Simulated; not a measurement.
# Ga2Cu: from a guess to a relaxed structure, part 3 of 4

Where does this trial cell of Ga2Cu go when cell and atoms are let free?

DFT PBE, scalar-relativistic, plane waves, PAW. The steps go on from the part before.

### 4 Coarse relaxation, continued

The end of the coarse run is made exact in the group found at a tolerance of 0.06 Å and reduced to its primitive cell.

input.yaml reads:

```yaml
crystal:
  lattice:
    - [4.6545475689, 0.0, 0.0]
    - [-2.3272737845, 4.0309564378, 0.0]
    - [0.0, 0.0, 2.5843415086]
  atoms:
    - { symbol: Ga, position: [0.3333333333, 0.6666666667, 0.5] }
    - { symbol: Ga, position: [0.6666666667, 0.3333333333, 0.5] }
    - { symbol: Cu, position: [0.0, 0.0, 0.0] }
basis:
  ecutwfc: 420
kpoints:
  mp_grid: { grid: [6, 6, 6] }
hamiltonian:
  xc: pbe
scf:
  occupations: { method: gaussian, width: 0.1 }
  lower_state_search: "off"
output:
  forces: true
  stress: true
  eigenvalues: true
relax:
  adjacent_minimum: "off"
  f_tol: 0.04
  max_steps: 70
  cell: { stress_tol: 0.4 }
```

On the command line:

```sh
dft run input.yaml --threads 1 --pin off --max-ram 2560MiB --backend cpu --events-out ev --progress --plain --runs-dir out
```

What it wrote:

```text
Warning: RAYON_NUM_THREADS=1 ignored (pool sized by the plan → 1); use --threads N
Engine: dft, aarch64-unknown-linux-gnu
Pseudopotentials: kind: paw
Pseudopotential: Ga, paw, valence charge 13, recommended cutoff 420 eV (normal), Ga.paw
Pseudopotential: Cu, paw, valence charge 19, recommended cutoff 420 eV (normal), Cu.paw
Functional definition: PBE
  parameter kappa = 0.804
  parameter beta = 0.06672455060314922
  exchange = pbe_x(kappa = kappa, mu = beta*pi^2/3)
  correlation = pbe_c(beta = beta)
Crystal: 3 atoms, lattice volume = 48.488 Å³
Basis set: ecut = 420 eV, 915 PW (Γ), exchange–correlation on 64×64×36 points (8 copies of the dense FFT grid, shifted against one another)
Bands: 27, of which v1, the nominal top of the filled ones, is band 23 counted from 1 (22 counted from 0)
Symmetry: 24 space group operations
Space group: P6/mmm (ITA 191), of the structure as read, at distance tolerance 3.6e-5 Å
k-points: 28 of 216
Non-local potential: Ga, projectors of the file, l = 0: 2, l = 1: 2, l = 2: 3, l = 3: 1
Non-local potential: Cu, projectors of the file, l = 0: 3, l = 1: 2, l = 2: 3, l = 3: 1
PAW form: soft (Blöchl's): semilocal exchange-correlation on the pseudo side does not see the compensation charge
PAW one-centre angular grid: Ga, 590 points (default); XC on 64 Gauss nodes
PAW one-centre angular grid: Cu, 590 points (default); XC on 64 Gauss nodes
Initial density: superposition of atomic densities (neutral atoms: chi_scale 0, normalization atom), corrected by the library's trained network
Initial wavefunctions: pseudopotential atomic-orbital guess
Functional: x = pbe(κ = 0.804, μ = 0.2195149727645171), c = pbe(β = 0.06672455060314922)
SCF iter   1: F=—  HF=-14190.713130 eV  |F-HF|=—  |Δ(HF+E_count)|=         —  Δρ=3.06e-3  dr2=3.92e-3  ethr=1.77e-3  ⟨swp⟩=4.9  Hψ=2712  notcnv=0
preconditioner: auto → none  [metal: Δε(μ)=0.064 eV  Ē_g=13.752 eV  σ=0.100 eV  W_gap=0.34  n_scr=8 (ndim 8)  ℏωp=32.4 eV  f_vac=0.000  D(μ)=1.67/eV (n_scr^D=8)  sad-step TF]
SCF iter   2: F=—  HF=-14190.712671 eV  |F-HF|=—  |Δ(HF+E_count)|=   4.59e-4  Δρ=1.59e-3  dr2=1.35e-3  ethr=8.72e-6  ⟨swp⟩=2.0  Hψ=1426  notcnv=0
SCF iter   3: F=—  HF=-14190.712441 eV  |F-HF|=—  |Δ(HF+E_count)|=   2.30e-4  Δρ=8.24e-4  dr2=1.87e-4  ethr=3.00e-6  ⟨swp⟩=2.1  Hψ=974  notcnv=0  defer=2
SCF iter   4: F=—  HF=-14190.712386 eV  |F-HF|=—  |Δ(HF+E_count)|=   5.54e-5  Δρ=8.46e-5  dr2=9.64e-7  ethr=4.15e-7  ⟨swp⟩=2.0  Hψ=1298  notcnv=0  defer=3
SCF iter   5: F=—  HF=-14190.712375 eV  |F-HF|=—  |Δ(HF+E_count)|=   1.12e-5  Δρ=2.98e-5  dr2=2.28e-7  ethr=2.14e-9  ⟨swp⟩=2.0  Hψ=1382  notcnv=0  defer=3
SCF iter   6: F=—  HF=-14190.712374 eV  |F-HF|=—  |Δ(HF+E_count)|=   4.66e-8  Δρ=2.34e-5  dr2=1.55e-7  ethr=2.22e-10  ⟨swp⟩=6.5  Hψ=3582  notcnv=0
SCF iter   7: F=-14190.712374 eV  HF=-14190.712374 eV  |F-HF|=3.01e-8  |Δ(HF+E_count)|=   1.39e-7  Δρ=6.27e-6  dr2=1.04e-8  ethr=2.22e-10  ⟨swp⟩=3.0  Hψ=3056  notcnv=0
SCF 1 converged in 7 iterations: F = -14190.712374 eV  dr2 = 1.04e-8
relax step   1: F+E_penalty+E_count = -14190.71237430 eV  Δ(F+E_penalty+E_count) = +0.000e0 eV  max|allowed force component| = 8.172e-17 eV/Å  Δτ_max = 0.0000 Å  P = -0.050 GPa  Ω = 48.488 Å³  (7 SCF iters, dr2 threshold 1.00e-7 eV, accepted)
Crystal: 3 atoms, lattice volume = 48.323 Å³
Initial density: handed on by an earlier stage of this run
Initial wavefunctions: those handed on with the density
iter 1 solved again at ethr=1.00e-6 eV; its pass at ethr=3.10e-3 eV (dr2=4.51e-4 eV) is discarded
SCF iter   1: F=—  HF=-14190.714427 eV  |F-HF|=—  |Δ(HF+E_count)|=         —  Δρ=1.03e-3  dr2=4.44e-4  ethr=1.00e-6  ⟨swp⟩=2.1  Hψ=3613  notcnv=0
preconditioner: auto → none  [insulator: Δε(μ)=0.134 eV  Ē_g=13.763 eV  σ=0.100 eV  W_gap=0.60  n_scr=8 (ndim 8)  ℏωp=32.5 eV  f_vac=0.000  D(μ)=1.53/eV (n_scr^D=6)  ε∞_Penn≈6.6]
SCF iter   2: F=—  HF=-14190.714340 eV  |F-HF|=—  |Δ(HF+E_count)|=   8.63e-5  Δρ=2.39e-4  dr2=2.54e-5  ethr=9.88e-7  ⟨swp⟩=2.0  Hψ=916  notcnv=0
SCF iter   3: F=—  HF=-14190.714321 eV  |F-HF|=—  |Δ(HF+E_count)|=   1.88e-5  Δρ=1.53e-4  dr2=7.74e-6  ethr=5.65e-8  ⟨swp⟩=2.0  Hψ=1390  notcnv=0
iter 4 did not close the SCF: its close was put off for the readings that it lacked (scf_convergence_deferred on its scf_iter line)
SCF iter   4: F=-14190.714320 eV  HF=-14190.714320 eV  |F-HF|=1.05e-8  |Δ(HF+E_count)|=   1.58e-6  Δρ=1.99e-5  dr2=5.95e-8  ethr=1.72e-8  ⟨swp⟩=2.0  Hψ=930  notcnv=0
iter 5 did not close the SCF: its close was put off for the readings that it lacked (scf_convergence_deferred on its scf_iter line)
SCF iter   5: F=-14190.714320 eV  HF=-14190.714320 eV  |F-HF|=3.63e-8  |Δ(HF+E_count)|=   3.70e-8  Δρ=8.12e-6  dr2=1.79e-8  ethr=1.32e-10  ⟨swp⟩=2.0  Hψ=1238  notcnv=0
SCF iter   6: F=-14190.714320 eV  HF=-14190.714320 eV  |F-HF|=2.73e-10  |Δ(HF+E_count)|=   1.15e-8  Δρ=1.13e-6  dr2=3.01e-10  ethr=3.99e-11  ⟨swp⟩=2.1  Hψ=2565  notcnv=0
SCF 2 converged in 6 iterations: F = -14190.714320 eV  dr2 = 3.01e-10
relax step   2: F+E_penalty+E_count = -14190.71431993 eV  Δ(F+E_penalty+E_count) = -1.946e-3 eV  max|allowed force component| = 4.009e-17 eV/Å  Δτ_max = 0.0000 Å  P = +0.121 GPa  Ω = 48.323 Å³  energy of the carried Pulay correction = +7.043e-5 eV  (6 SCF iters, dr2 threshold 3.00e-7 eV, accepted)
Crystal: 3 atoms, lattice volume = 48.567 Å³
Basis set: ecut = 420 eV, 939 PW (Γ), exchange–correlation on 64×64×36 points (8 copies of the dense FFT grid, shifted against one another)
iter 1 solved again at ethr=3.75e-6 eV; its pass at ethr=3.10e-3 eV (dr2=1.69e-3 eV) is discarded
SCF iter   1: F=—  HF=-14190.715364 eV  |F-HF|=—  |Δ(HF+E_count)|=         —  Δρ=2.04e-3  dr2=1.73e-3  ethr=3.75e-6  ⟨swp⟩=2.0  Hψ=4057  notcnv=0
preconditioner: auto → none  [metal: Δε(μ)=0.079 eV  Ē_g=13.734 eV  σ=0.100 eV  W_gap=0.41  n_scr=8 (ndim 8)  ℏωp=32.4 eV  f_vac=0.000  D(μ)=1.15/eV (n_scr^D=6)]
SCF iter   2: F=—  HF=-14190.714936 eV  |F-HF|=—  |Δ(HF+E_count)|=   4.27e-4  Δρ=6.38e-4  dr2=1.58e-4  ethr=3.75e-6  ⟨swp⟩=2.1  Hψ=926  notcnv=0
SCF iter   3: F=—  HF=-14190.714870 eV  |F-HF|=—  |Δ(HF+E_count)|=   6.67e-5  Δρ=2.24e-4  dr2=1.40e-5  ethr=3.52e-7  ⟨swp⟩=2.2  Hψ=1068  notcnv=0
SCF iter   4: F=—  HF=-14190.714866 eV  |F-HF|=—  |Δ(HF+E_count)|=   3.56e-6  Δρ=5.32e-5  dr2=5.59e-7  ethr=3.11e-8  ⟨swp⟩=2.0  Hψ=1317  notcnv=0
iter 5 did not close the SCF: its close was put off for the readings that it lacked (scf_convergence_deferred on its scf_iter line)
SCF iter   5: F=-14190.714866 eV  HF=-14190.714866 eV  |F-HF|=5.99e-9  |Δ(HF+E_count)|=   2.52e-8  Δρ=9.30e-6  dr2=1.74e-8  ethr=1.24e-9  ⟨swp⟩=2.0  Hψ=1273  notcnv=0
SCF iter   6: F=-14190.714866 eV  HF=-14190.714866 eV  |F-HF|=7.82e-9  |Δ(HF+E_count)|=   6.95e-9  Δρ=3.90e-6  dr2=3.70e-9  ethr=3.87e-11  ⟨swp⟩=2.4  Hψ=2600  notcnv=0
SCF 3 converged in 6 iterations: F = -14190.714866 eV  dr2 = 3.70e-9
relax step   3: F+E_penalty+E_count = -14190.71486608 eV  Δ(F+E_penalty+E_count) = -5.461e-4 eV  max|allowed force component| = 6.785e-17 eV/Å  Δτ_max = 0.0000 Å  P = -0.345 GPa  Ω = 48.567 Å³  energy of the carried Pulay correction = -3.321e-5 eV  (6 SCF iters, dr2 threshold 3.00e-7 eV, accepted)
Crystal: 3 atoms, lattice volume = 48.331 Å³
iter 1 solved again at ethr=2.31e-6 eV; its pass at ethr=3.10e-3 eV (dr2=1.04e-3 eV) is discarded
SCF iter   1: F=—  HF=-14190.716293 eV  |F-HF|=—  |Δ(HF+E_count)|=         —  Δρ=1.57e-3  dr2=1.01e-3  ethr=2.31e-6  ⟨swp⟩=2.0  Hψ=3896  notcnv=0
preconditioner: auto → none  [metal: Δε(μ)=0.054 eV  Ē_g=13.750 eV  σ=0.100 eV  W_gap=0.29  n_scr=8 (ndim 8)  ℏωp=32.5 eV  f_vac=0.000  D(μ)=1.39/eV (n_scr^D=6)]
SCF iter   2: F=—  HF=-14190.716102 eV  |F-HF|=—  |Δ(HF+E_count)|=   1.91e-4  Δρ=3.15e-4  dr2=5.14e-5  ethr=2.26e-6  ⟨swp⟩=2.0  Hψ=906  notcnv=0
SCF iter   3: F=—  HF=-14190.716089 eV  |F-HF|=—  |Δ(HF+E_count)|=   1.30e-5  Δρ=2.04e-4  dr2=1.26e-5  ethr=1.14e-7  ⟨swp⟩=2.3  Hψ=1375  notcnv=0
iter 4 did not close the SCF: its close was put off for the readings that it lacked (scf_convergence_deferred on its scf_iter line)
SCF iter   4: F=-14190.716086 eV  HF=-14190.716086 eV  |F-HF|=1.33e-8  |Δ(HF+E_count)|=   2.99e-6  Δρ=2.96e-5  dr2=1.76e-7  ethr=2.80e-8  ⟨swp⟩=2.1  Hψ=1265  notcnv=0
iter 5 did not close the SCF: its close was put off for the readings that it lacked (scf_convergence_deferred on its scf_iter line)
SCF iter   5: F=-14190.716086 eV  HF=-14190.716086 eV  |F-HF|=1.45e-8  |Δ(HF+E_count)|=   3.35e-8  Δρ=9.17e-6  dr2=1.65e-8  ethr=3.90e-10  ⟨swp⟩=2.0  Hψ=1220  notcnv=0
SCF iter   6: F=-14190.716086 eV  HF=-14190.716086 eV  |F-HF|=1.02e-10  |Δ(HF+E_count)|=  2.86e-10  Δρ=2.56e-6  dr2=1.27e-9  ethr=3.66e-11  ⟨swp⟩=2.1  Hψ=2535  notcnv=0
SCF 4 converged in 6 iterations: F = -14190.716086 eV  dr2 = 1.27e-9
relax step   4: F+E_penalty+E_count = -14190.71608627 eV  Δ(F+E_penalty+E_count) = -1.220e-3 eV  max|allowed force component| = 1.234e-17 eV/Å  Δτ_max = 0.0000 Å  P = +0.036 GPa  Ω = 48.331 Å³  energy of the carried Pulay correction = +6.726e-5 eV  (6 SCF iters, dr2 threshold 3.00e-7 eV, accepted)
Initial wavefunctions: pseudopotential atomic-orbital guess (no wavefunctions were taken with the density)
iter 1 solved again at ethr=5.12e-9 eV; its pass at ethr=3.10e-3 eV (dr2=2.30e-6 eV) is discarded
SCF iter   1: F=—  HF=-14190.715792 eV  |F-HF|=—  |Δ(HF+E_count)|=         —  Δρ=3.43e-4  dr2=1.19e-6  ethr=5.12e-9  ⟨swp⟩=3.5  Hψ=5239  notcnv=0
preconditioner: auto → none  [metal: Δε(μ)=0.052 eV  Ē_g=13.756 eV  σ=0.100 eV  W_gap=0.28  n_scr=8 (ndim 8)  ℏωp=32.5 eV  f_vac=0.000  D(μ)=1.40/eV (n_scr^D=6)]
SCF iter   2: F=—  HF=-14190.715962 eV  |F-HF|=—  |Δ(HF+E_count)|=   1.71e-4  Δρ=1.72e-4  dr2=3.05e-7  ethr=2.65e-9  ⟨swp⟩=1.0  Hψ=756  notcnv=0
SCF iter   3: F=—  HF=-14190.716018 eV  |F-HF|=—  |Δ(HF+E_count)|=   5.59e-5  Δρ=1.10e-5  dr2=2.78e-8  ethr=6.77e-10  ⟨swp⟩=2.5  Hψ=1265  notcnv=0
iter 4 did not close the SCF: its close was put off for the readings that it lacked (scf_convergence_deferred on its scf_iter line)
SCF iter   4: F=-14190.716018 eV  HF=-14190.716018 eV  |F-HF|=4.91e-11  |Δ(HF+E_count)|=   1.77e-8  Δρ=8.87e-7  dr2=2.08e-10  ethr=6.17e-11  ⟨swp⟩=2.0  Hψ=1271  notcnv=0
iter 5 did not close the SCF: its close was put off for the readings that it lacked (scf_convergence_deferred on its scf_iter line)
SCF iter   5: F=-14190.716018 eV  HF=-14190.716018 eV  |F-HF|=5.46e-12  |Δ(HF+E_count)|=  9.64e-11  Δρ=1.57e-7  dr2=4.39e-12  ethr=1.00e-12  ⟨swp⟩=2.5  Hψ=1279  notcnv=0
SCF iter   6: F=-14190.716018 eV  HF=-14190.716018 eV  |F-HF|=7.28e-12  |Δ(HF+E_count)|=  1.09e-11  Δρ=9.85e-8  dr2=2.43e-12  ethr=1.00e-12  ⟨swp⟩=2.3  Hψ=2231  notcnv=0
SCF 5 converged in 6 iterations: F = -14190.716018 eV  dr2 = 2.43e-12
relax step   5: F+E_penalty+E_count = -14190.71601814 eV  Δ(F+E_penalty+E_count) = +6.813e-5 eV  max|allowed force component| = 7.710e-18 eV/Å  Δτ_max = 0.0000 Å  P = +0.036 GPa  Ω = 48.331 Å³  stress off target by 1.36e-1 GPa  SCF on the basis re-selected at this cell (its energy is not comparable with the rows above)  (6 SCF iters)
basis re-selected at this cell: Δ(F+E_penalty+E_count) = +6.813e-5 eV, ΔP = -0.001 GPa vs the last step (what re-selecting the basis moved, of the pressure what is left beyond the Pulay correction that the steps carried, after the strain that the cell walked since its last selection, with what the two solves' SCF thresholds leave and, on support functions, any second-order correction that the steps lacked; it is no measure of the basis error at this ecutwfc). This SCF's stress stands 1.36e-1 GPa from its target on what of the cell is left free (relax.cell.stress_tol is 4.00e-1 GPa) and its largest allowed force component is 7.71e-18 eV/Å (relax.f_tol is 4.00e-2 eV/Å): within both
SCF converged after 6 iterations
Free energy (F): -14190.716018 eV
Harris-Foulkes:  -14190.716018 eV  (|F-HF|=7.28e-12)
Internal energy: -14190.709018 eV  (E = F + TS)
E sigma→0 (E₀):  -14190.712518 eV
Entropy (-TS):   -0.007000 eV (-2.333 meV/atom)
Fermi energy:    11.859849 eV
--- Per-component energies (eV) ---
  E_band       = -471.937896
  E_kinetic    = 529.856352
  E_local      = -8169.631186  (includes V_loc(G=0)·N_el)
  E_nonlocal   = 1240.630372
  E_hartree    = 3716.280096
  E_xc         = -227.417754
  E_vxc        = -230.769690  (∫ρ·V_xc dr)
  E_paw        = -5640.231340  (= ΣΔE_a)
  E_vpaw       = -1274.583893  (= ΣTr[D̂ρ^β])
  E_aug_tail   = 0.000028  (compensation charges beyond the density's cutoff)
  E_ewald      = -5640.195585
  E_smearing   = -0.007000  (= −TS)
  E_closure    = 0.000000  (closes the sum)
  Σ components = -14190.716018   (vs F -14190.716018, Δ=0.00e0)
--- Forces (eV/Å), atoms counted from 1 ---
  atom   1  Ga    -0.00000000     0.00000000     0.00000000
  atom   2  Ga    -0.00000000    -0.00000000     0.00000000
  atom   3  Cu     0.00000000     0.00000000     0.00000000
  max |Σ_I F_I| component: 1.85e-17 eV/Å
--- Stress (GPa, compression-positive) ---
       -0.014939       0.000000       0.000000
        0.000000      -0.014939       0.000000
        0.000000       0.000000       0.136426
  P = ⅓ Tr σ = 0.0355 GPa (0.355 kbar)
--- Band table (eV; the first three rows and the last of 28) ---
  k-point 0: bands = ["-100.7326", "-58.1119", "-58.1119", "-58.1040", "-3.4841", "-3.3341", "-3.1865", "-3.1865", "-3.0819", "-3.0819", "-3.0045", "-3.0045", "-2.9031", "-2.9031", "0.6614", "8.0853", "8.0853", "8.1459", "8.8420", "9.5726", "9.5726", "11.5397", "11.5397", "11.8120", "11.8120", "12.9203", "21.7640"]
  k-point 1: bands = ["-100.7318", "-58.1146", "-58.1110", "-58.1110", "-3.3628", "-3.1832", "-3.1807", "-3.1807", "-3.0770", "-3.0770", "-3.0736", "-3.0736", "-2.9546", "-2.9546", "1.2784", "8.3823", "8.3823", "8.5165", "9.1927", "9.1927", "9.3736", "11.8642", "11.8642", "12.7310", "12.7310", "13.2812", "16.7561"]
  k-point 2: bands = ["-100.7302", "-58.1359", "-58.1092", "-58.1092", "-3.2345", "-3.2345", "-3.1502", "-3.1502", "-3.1361", "-3.0768", "-3.0768", "-3.0358", "-3.0358", "-2.8791", "3.1604", "8.7040", "8.7040", "8.9161", "8.9161", "8.9676", "11.0393", "11.6116", "12.9682", "12.9682", "14.6509", "14.9108", "14.9108"]
  k-point 27: bands = ["-100.7293", "-58.1466", "-58.1083", "-58.1083", "-3.3420", "-3.2917", "-3.2152", "-3.2152", "-3.1443", "-3.1443", "-3.0836", "-2.8689", "-2.8078", "-2.8078", "7.3376", "7.3376", "8.7055", "8.7055", "9.4073", "10.0994", "10.0994", "10.1676", "10.1676", "10.1810", "13.5899", "18.2187", "19.3522"]
--- Relaxed structure (4 steps of the walk, 4 accepted, 1 SCFs on fresh bases) ---
  F+E_penalty+E_count = -14190.71601814 eV   max|allowed force component| = 7.710e-18 eV/Å   (the final SCF, on the basis selected at the relaxed cell)
  cell:  # Å, volume = 48.3311 Å³
    - [4.619220835569343, 2.8648444072285433e-11, 0.0]
    - [-2.309610417809482, 4.000362589279108, 0.0]
    - [0.0, 0.0, 2.61552332951305]
  atoms:
    - { symbol: Ga, position: [0.3333333333333333, 0.6666666666666666, 0.49999999999999994] }
    - { symbol: Ga, position: [0.6666666666666666, 0.33333333333333326, 0.49999999999999994] }
    - { symbol: Cu, position: [-1.1892167605184848e-34, 1.0352005230725443e-34, 0.0] }
```

It took 13 s on 1 thread of Arm Neoverse V1, shared host; peak memory 0.34 GiB.

Relaxation path:

| step | E - E(step 1) (eV/cell) | largest force component (eV/Å) | pressure (GPa) | volume (Å³) |
| --- | --- | --- | --- | --- |
| 1 | 0.0000 | 0.0000 | -0.05 | 48.49 |
| 2 | -0.0019 | 0.0000 | 0.12 | 48.32 |
| 3 | -0.0025 | 0.0000 | -0.35 | 48.57 |
| 4 | -0.0037 | 0.0000 | 0.04 | 48.33 |
| 5 | -0.0036 | 0.0000 | 0.04 | 48.33 |

Step 1 is the start. Step 5 repeats the geometry before it on a plane-wave basis chosen anew for that cell, so its energy need not be comparable with the rows above.

|  | before | after | change |
| --- | --- | --- | --- |
| a (Å) | 4.655 | 4.619 | -0.8 % |
| b (Å) | 4.655 | 4.619 | -0.8 % |
| c (Å) | 2.584 | 2.616 | +1.2 % |
| volume (Å³/atom) | 16.16 | 16.11 | -0.3 % |
| shortest distance (Å) | 2.584 | 2.616 | +1.2 % |
| space group (0.01 Å) | P6/mmm | P6/mmm | same |

Forces and stress were held to the start's 24 operations: a distortion of lower symmetry was not tested.

[end of part 3 of 4]
